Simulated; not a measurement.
**Si: energies, forces and stress near the listed structure**

Aim: see how energy, forces, stress and gap of Si answer to random distortions, further strains and shifts, swapped elements, distortions that keep the symmetry, other functionals. Nothing is relaxed unless a step says so.

Program: an electronic-structure code. Level of theory: DFT PBEsol, scalar-relativistic, plane waves, PAW. These are calculated values, not measurements.

## Step 1: Starting point

Symmetry: I4/mmm, No. 139, tetragonal system. The conventional cell has a = 6.651 Å, b = 6.651 Å, c = 3.845 Å, α = 90.00°, β = 90.00°, γ = 90.00°. Around Si (site symmetry m2m) lie 4 Si at 2.34 to 2.38 Å.

As a file:

```cif
data_structure
_symmetry_space_group_name_H-M 'I4/mmm'
_symmetry_Int_Tables_number 139
_cell_length_a 6.6509
_cell_length_b 6.6509
_cell_length_c 3.8448
_cell_angle_alpha 90.000
_cell_angle_beta 90.000
_cell_angle_gamma 90.000
_cell_volume 170.07
loop_
_atom_site_label
_atom_site_type_symbol
_atom_site_symmetry_multiplicity
_atom_site_Wyckoff_symbol
_atom_site_fract_x
_atom_site_fract_y
_atom_site_fract_z
_atom_site_occupancy
Si1 Si 8 h 0.67880 0.67880 0.50000 1
```

The structure comes from the Materials Project (structure only).

## Step 2: A random distortion, cell strained

The change: strain xx, yy, zz, yz, xz, xy = -2.4, -2.2, -2.3, +0.1, -0.5, +0.1 %; atoms moved by 0.10 Å root mean square, at most 0.13 Å.

input.yaml reads:

```yaml
crystal:
  lattice:
    - [-3.2547799931, 3.2525031786, 1.8973248033]
    - [3.2355561365, -3.2500040772, 1.8597472829]
    - [3.2581719463, 3.2533960304, -1.8930017258]
  atoms:
    - { symbol: Si, position: [0.141725624, 0.1427766114, 0.3541604746] }
    - { symbol: Si, position: [0.8405525247, 0.8337338869, 0.630226574] }
    - { symbol: Si, position: [0.1895127199, 0.8273563213, -0.0009577668] }
    - { symbol: Si, position: [0.8282091313, 0.1961316768, 0.0165692146] }
basis:
  ecutwfc: 420
kpoints:
  mp_grid: { grid: [10, 10, 10] }
hamiltonian:
  xc: pbesol
scf:
  occupations: { method: gaussian, width: 0.05 }
output:
  forces: true
  stress: true
  eigenvalues: true
```

On the command line:

```sh
dft run input.yaml --threads 1 --pin off --max-ram 1331MiB --backend cpu --events-out ev --progress --plain --runs-dir out
```

Standard output, cut to the lines that bear on the results:

```text
Warning: RAYON_NUM_THREADS=1 ignored (pool sized by the plan → 1); use --threads N
[...]
Pseudopotentials: kind: paw
Pseudopotential: Si, paw, valence charge 4, recommended cutoff 420 eV (normal), Si.paw
Functional definition: PBEsol
[...]
Crystal: 4 atoms, lattice volume = 79.361 Å³
Basis set: ecut = 420 eV, 1577 PW (Γ), exchange–correlation on 72×72×72 points (8 copies of the dense FFT grid, shifted against one another)
Bands: 12, of which v1, the nominal top of the filled ones, is band 8 counted from 1 (7 counted from 0)
Symmetry: 1 space group operations
Space group: P1 (ITA 1), of the structure as read, at distance tolerance 4.3e-5 Å
k-points: 504 of 1000 (time reversal used)
[...]
SCF iter   1: F=—  HF=-2484.960664 eV  |F-HF|=—  |Δ(HF+E_count)|=         —  Δρ=1.81e-3  dr2=3.71e-3  ethr=1.77e-3  ⟨swp⟩=6.2  Hψ=45007  notcnv=0
[...]
SCF iter   6: F=-2484.960816 eV  HF=-2484.960816 eV  |F-HF|=5.05e-9  |Δ(HF+E_count)|=   7.67e-8  Δρ=4.15e-6  dr2=3.04e-8  ethr=6.25e-10  ⟨swp⟩=5.2  Hψ=30415  notcnv=0
[...]
SCF converged after 6 iterations
Free energy (F): -2484.960816 eV
[...]
E sigma→0 (E₀):  -2484.960654 eV
Entropy (-TS):   -0.000324 eV (-0.081 meV/atom)
Fermi energy:    6.696392 eV
[...]
--- Forces (eV/Å), atoms counted from 1 ---
  atom   1  Si    -0.83670510    -0.51593657     3.42120677
  atom   2  Si     1.78586904     1.09558996    -3.38035088
  atom   3  Si     0.42184676    -0.60624508    -0.20832855
  atom   4  Si    -1.37101071     0.02659223     0.16747222
[...]
--- Stress (GPa, compression-positive) ---
        3.013386       0.491341      -4.163032
        0.491341       8.001502      -4.588591
       -4.163031      -4.588591      11.995866
  P = ⅓ Tr σ = 7.6703 GPa (76.703 kbar)
--- Band table (eV; the first three rows and the last of 504) ---
  k-point 0: bands = ["-6.0702", "-1.7601", "0.6037", "1.0413", "2.5762", "4.6524", "4.9865", "6.0859", "7.7485", "7.9934", "8.0302", "8.5466"]
[...]
```

It took 22 s on 1 thread of an x86-64 CPU, shared host; peak memory 0.83 GiB.

## Step 3: A change within the space group

Against the listed cell: strain xx, yy, zz, yz, xz, xy = -0.9, -0.9, -6.9, +0.0, +0.0, +0.0 %; atoms moved by 0.15 Å root mean square, at most 0.15 Å.

input.yaml reads:

```yaml
crystal:
  lattice:
    - [-3.2961471258, 3.2961471258, 1.7901063027]
    - [3.2961471258, -3.2961471258, 1.7901063027]
    - [3.2961471258, 3.2961471258, -1.7901063027]
  atoms:
    - { symbol: Si, position: [0.1628534139, 0.1628534139, 0.3257068278] }
    - { symbol: Si, position: [0.8371465861, 0.8371465861, 0.6742931722] }
    - { symbol: Si, position: [0.1628534139, 0.8371465861, 0.0] }
    - { symbol: Si, position: [0.8371465861, 0.1628534139, 0.0] }
basis:
  ecutwfc: 420
kpoints:
  mp_grid: { grid: [10, 10, 10] }
hamiltonian:
  xc: pbesol
scf:
  occupations: { method: gaussian, width: 0.05 }
output:
  forces: true
  stress: true
  eigenvalues: true
```

On the command line:

```sh
dft run input.yaml --threads 1 --pin off --max-ram 1331MiB --backend cpu --events-out ev --progress --plain --runs-dir out
```

Standard output, cut to the lines that bear on the results:

```text
Warning: RAYON_NUM_THREADS=1 ignored (pool sized by the plan → 1); use --threads N
[...]
[... 3 set-up lines as earlier in the session ...]
[...]
Crystal: 4 atoms, lattice volume = 77.795 Å³
Basis set: ecut = 420 eV, 1517 PW (Γ), exchange–correlation on 72×72×72 points (8 copies of the dense FFT grid, shifted against one another)
Bands: 12, of which v1, the nominal top of the filled ones, is band 8 counted from 1 (7 counted from 0)
Symmetry: 16 space group operations
Space group: I4/mmm (ITA 139), of the structure as read, at distance tolerance 4.3e-5 Å
k-points: 102 of 1000
[...]
SCF iter   1: F=—  HF=-2484.224229 eV  |F-HF|=—  |Δ(HF+E_count)|=         —  Δρ=2.35e-3  dr2=6.25e-3  ethr=1.77e-3  ⟨swp⟩=6.5  Hψ=9292  notcnv=0
[...]
SCF iter   7: F=-2484.222878 eV  HF=-2484.222879 eV  |F-HF|=6.49e-9  |Δ(HF+E_count)|=   5.10e-8  Δρ=2.06e-6  dr2=1.23e-8  ethr=6.25e-10  ⟨swp⟩=5.1  Hψ=5399  notcnv=0
[...]
SCF converged after 7 iterations
Free energy (F): -2484.222878 eV
[...]
E sigma→0 (E₀):  -2484.222165 eV
Entropy (-TS):   -0.001426 eV (-0.357 meV/atom)
Fermi energy:    6.552138 eV
[...]
--- Forces (eV/Å), atoms counted from 1 ---
  atom   1  Si     3.04093040     3.04093040     0.00000000
  atom   2  Si    -3.04093040    -3.04093040    -0.00000000
  atom   3  Si    -3.04093040     3.04093040     0.00000000
  atom   4  Si     3.04093040    -3.04093040    -0.00000000
[...]
--- Stress (GPa, compression-positive) ---
       19.281244       0.000000       0.000000
        0.000000      19.281244      -0.000000
        0.000000      -0.000000       1.657602
  P = ⅓ Tr σ = 13.4067 GPa (134.067 kbar)
--- Band table (eV; the first three rows and the last of 102) ---
  k-point 0: bands = ["-6.3628", "-0.8927", "0.1607", "0.1607", "1.4025", "5.1344", "6.3932", "6.3932", "7.1850", "8.6255", "8.6255", "9.8172"]
[...]
```

Wall time 2.8 s (1 thread of an x86-64 CPU, shared host); peak memory 0.4 GiB.

## Step 4: A distortion that keeps the symmetry

What differs from the listed cell: strain xx, yy, zz, yz, xz, xy = -0.1, -0.1, +8.9, +0.0, +0.0, +0.0 %; atoms moved by 0.25 Å root mean square, at most 0.25 Å.

input.yaml reads:

```yaml
crystal:
  lattice:
    - [-3.3209216858, 3.3209216858, 2.0927859249]
    - [3.3209216858, -3.3209216858, 2.0927859249]
    - [3.3209216858, 3.3209216858, -2.0927859249]
  atoms:
    - { symbol: Si, position: [0.2053804701, 0.2053804701, 0.4107609403] }
    - { symbol: Si, position: [0.7946195299, 0.7946195299, 0.5892390597] }
    - { symbol: Si, position: [0.2053804701, 0.7946195299, 0.0] }
    - { symbol: Si, position: [0.7946195299, 0.2053804701, 0.0] }
basis:
  ecutwfc: 420
kpoints:
  mp_grid: { grid: [10, 10, 10] }
hamiltonian:
  xc: pbesol
scf:
  occupations: { method: gaussian, width: 0.05 }
output:
  forces: true
  stress: true
  eigenvalues: true
```

On the command line:

```sh
dft run input.yaml --threads 1 --pin off --max-ram 1331MiB --backend cpu --events-out ev --progress --plain --runs-dir out
```

Standard output, cut to the lines that bear on the results:

```text
Warning: RAYON_NUM_THREADS=1 ignored (pool sized by the plan → 1); use --threads N
[...]
[... 3 set-up lines as earlier in the session ...]
[...]
Crystal: 4 atoms, lattice volume = 92.321 Å³
Basis set: ecut = 420 eV, 1783 PW (Γ), exchange–correlation on 72×72×72 points (8 copies of the dense FFT grid, shifted against one another)
Bands: 12, of which v1, the nominal top of the filled ones, is band 8 counted from 1 (7 counted from 0)
[... 1 set-up line as earlier in the session ...]
Space group: I4/mmm (ITA 139), of the structure as read, at distance tolerance 4.5e-5 Å
k-points: 102 of 1000
[...]
SCF iter   1: F=—  HF=-2483.541300 eV  |F-HF|=—  |Δ(HF+E_count)|=         —  Δρ=2.24e-3  dr2=5.77e-3  ethr=1.77e-3  ⟨swp⟩=6.3  Hψ=9066  notcnv=0
[...]
SCF iter   6: F=-2483.541721 eV  HF=-2483.541721 eV  |F-HF|=8.52e-9  |Δ(HF+E_count)|=   5.38e-7  Δρ=3.91e-6  dr2=3.81e-8  ethr=6.25e-10  ⟨swp⟩=6.1  Hψ=6182  notcnv=0
[...]
SCF converged after 6 iterations
Free energy (F): -2483.541721 eV
[...]
E sigma→0 (E₀):  -2483.540700 eV
Entropy (-TS):   -0.002044 eV (-0.511 meV/atom)
Fermi energy:    4.972369 eV
[...]
--- Forces (eV/Å), atoms counted from 1 ---
  atom   1  Si    -2.14339247    -2.14339247     0.00000000
  atom   2  Si     2.14339247     2.14339247     0.00000000
  atom   3  Si     2.14339247    -2.14339247    -0.00000000
  atom   4  Si    -2.14339247     2.14339247    -0.00000000
[...]
--- Stress (GPa, compression-positive) ---
      -10.986523       0.000000       0.000000
        0.000000     -10.986523       0.000000
        0.000000       0.000000       6.074504
  P = ⅓ Tr σ = -5.2995 GPa (-52.995 kbar)
--- Band table (eV; the first three rows and the last of 102) ---
  k-point 0: bands = ["-6.5201", "-3.3627", "0.5549", "0.5549", "1.9076", "1.9076", "3.5003", "4.9257", "4.9257", "5.6784", "6.4540", "6.4540"]
[...]
```

Wall time 3.3 s (1 thread of an x86-64 CPU, shared host); peak memory 0.42 GiB.

## Step 5: A distortion that keeps the symmetry

Against the listed cell: strain xx, yy, zz, yz, xz, xy = +0.6, +0.6, -2.4, +0.0, +0.0, +0.0 %; atoms moved by 0.10 Å root mean square, at most 0.10 Å.

input.yaml reads:

```yaml
crystal:
  lattice:
    - [-3.3462948257, 3.3462948257, 1.8767674483]
    - [3.3462948257, -3.3462948257, 1.8767674483]
    - [3.3462948257, 3.3462948257, -1.8767674483]
  atoms:
    - { symbol: Si, position: [0.1681692959, 0.1681692959, 0.3363385919] }
    - { symbol: Si, position: [0.8318307041, 0.8318307041, 0.6636614081] }
    - { symbol: Si, position: [0.1681692959, 0.8318307041, 0.0] }
    - { symbol: Si, position: [0.8318307041, 0.1681692959, 0.0] }
basis:
  ecutwfc: 420
kpoints:
  mp_grid: { grid: [10, 10, 10] }
hamiltonian:
  xc: pbesol
scf:
  occupations: { method: gaussian, width: 0.05 }
output:
  forces: true
  stress: true
  eigenvalues: true
  populations: true
```

On the command line:

```sh
dft run input.yaml --threads 1 --pin off --max-ram 1331MiB --backend cpu --events-out ev --progress --plain --runs-dir out
```

Standard output, cut to the lines that bear on the results:

```text
Warning: RAYON_NUM_THREADS=1 ignored (pool sized by the plan → 1); use --threads N
[...]
[... 3 set-up lines as earlier in the session ...]
[...]
Crystal: 4 atoms, lattice volume = 84.062 Å³
Basis set: ecut = 420 eV, 1663 PW (Γ), exchange–correlation on 72×72×72 points (8 copies of the dense FFT grid, shifted against one another)
Bands: 12, of which v1, the nominal top of the filled ones, is band 8 counted from 1 (7 counted from 0)
[... 1 set-up line as earlier in the session ...]
Space group: I4/mmm (ITA 139), of the structure as read, at distance tolerance 4.4e-5 Å
k-points: 102 of 1000
[...]
SCF iter   1: F=—  HF=-2485.057392 eV  |F-HF|=—  |Δ(HF+E_count)|=         —  Δρ=2.07e-3  dr2=5.35e-3  ethr=1.77e-3  ⟨swp⟩=6.4  Hψ=9130  notcnv=0
[...]
SCF converged after 6 iterations
Free energy (F): -2485.056811 eV
[...]
E sigma→0 (E₀):  -2485.056171 eV
Entropy (-TS):   -0.001281 eV (-0.320 meV/atom)
Fermi energy:    5.772404 eV
[...]
--- Forces (eV/Å), atoms counted from 1 ---
  atom   1  Si     1.77185253     1.77185253     0.00000000
  atom   2  Si    -1.77185253    -1.77185253     0.00000000
  atom   3  Si    -1.77185253     1.77185253     0.00000000
  atom   4  Si     1.77185253    -1.77185253     0.00000000
[...]
--- Stress (GPa, compression-positive) ---
        5.851985       0.000000       0.000000
        0.000000       5.851985      -0.000000
        0.000000      -0.000000      -2.880190
  P = ⅓ Tr σ = 2.9413 GPa (29.413 kbar)
--- Band table (eV; the first three rows and the last of 102) ---
  k-point 0: bands = ["-6.4781", "-1.5649", "-0.2140", "-0.2140", "1.2831", "4.6871", "5.1317", "5.1317", "6.6090", "7.7150", "7.7150", "8.7884"]
[...]
--- Löwdin populations: 4 sites ---
  site symbol       q [e]
     0     Si      3.9546
     1     Si      3.9546
     2     Si      3.9546
     3     Si      3.9546
  spilling = 0.011362 (of n_electrons = 16.000000)
```

Wall time 3.6 s (1 thread of an x86-64 CPU, shared host); peak memory 0.4 GiB.

Per atom:

| atom | Löwdin electrons |
| --- | --- |
| Si1 | 3.95 |
| Si2 | 3.95 |
| Si3 | 3.95 |
| Si4 | 3.95 |

The Löwdin counts miss 0.18 of the 16 electrons, which the atomic orbitals do not span, so they are no charges.

(Continued in part 2 of 2.)
